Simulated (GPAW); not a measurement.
The system is As2Se.

```
Se As
1.0
    -3.52942    3.52942    2.65357
     3.52942   -3.52942    2.65357
     3.52942    3.52942   -2.65357
Se As
2 4
Direct
  0.25000 0.75000 0.50000
  0.50000 0.50000 0.00000
  0.87500 0.12500 0.25000
  0.87500 0.62500 0.75000
  0.37500 0.12500 0.25000
  0.87500 0.12500 0.75000
```

The cell comes from a database or a generator and needn't be the stable form of this composition.

* Program: GPAW 26.7.0
* Task: relaxation of cell and atoms
* Functional: PBEsol
* Dispersion: D3(BJ)+ATM
* Potentials or basis: PAW data sets generated in the run's folder for this functional
* Cutoff: 600 eV
* Basis: pw
* k mesh: 5 × 5 × 5
* Occupations: fermi-dirac, width 0.05 eV
* Spin: no spin polarisation

At the start: pressure -5.4 GPa; volume 22.04 Å³/atom.

Q: How do energy, volume and symmetry change on relaxing?

A: Over 8 steps the energy falls by 29.5 meV/atom and the volume is 20.39 Å³/atom (-7.5 %); space group I4_1/amd (No. 141, to 0.05 Å).

Step by step:
```tsv
step	energy change (eV)	largest force (eV/Å)	pressure (GPa)	volume (Å³)
1	0.0000	0.0000	-5.43	132.22
2	-0.0231	0.0000	-5.09	131.52
3	-0.1651	0.0000	0.54	122.25
4	-0.1668	0.0000	-0.05	123.04
5	-0.1673	0.0000	-0.10	123.09
6	-0.1747	0.0000	-0.47	123.22
7	-0.1765	0.0001	-0.30	122.77
8	-0.1769	0.0001	-0.05	122.35
```

Final structure:
```
CELL_PARAMETERS angstrom
-3.41045 3.41045 2.62973
3.41045 -3.41045 2.62973
3.41045 3.41045 -2.62973
ATOMIC_POSITIONS crystal
Se 0.25000 0.75000 0.50000
Se 0.50000 0.50000 0.00000
As 0.87500 0.12500 0.25000
As 0.87500 0.62500 0.75000
As 0.37500 0.12500 0.25000
As 0.87500 0.12500 0.75000
```

Caveat: the real-space grid changes only in steps as the cell moves; pairwise dispersion overbinds metals, which lowers pressure and volume.

Cost: the GPAW run behind this (6 atoms in its input) took 2.4 min of wall time on one thread of Intel Xeon 6975P-C (Granite Rapids). The host was shared with other jobs.
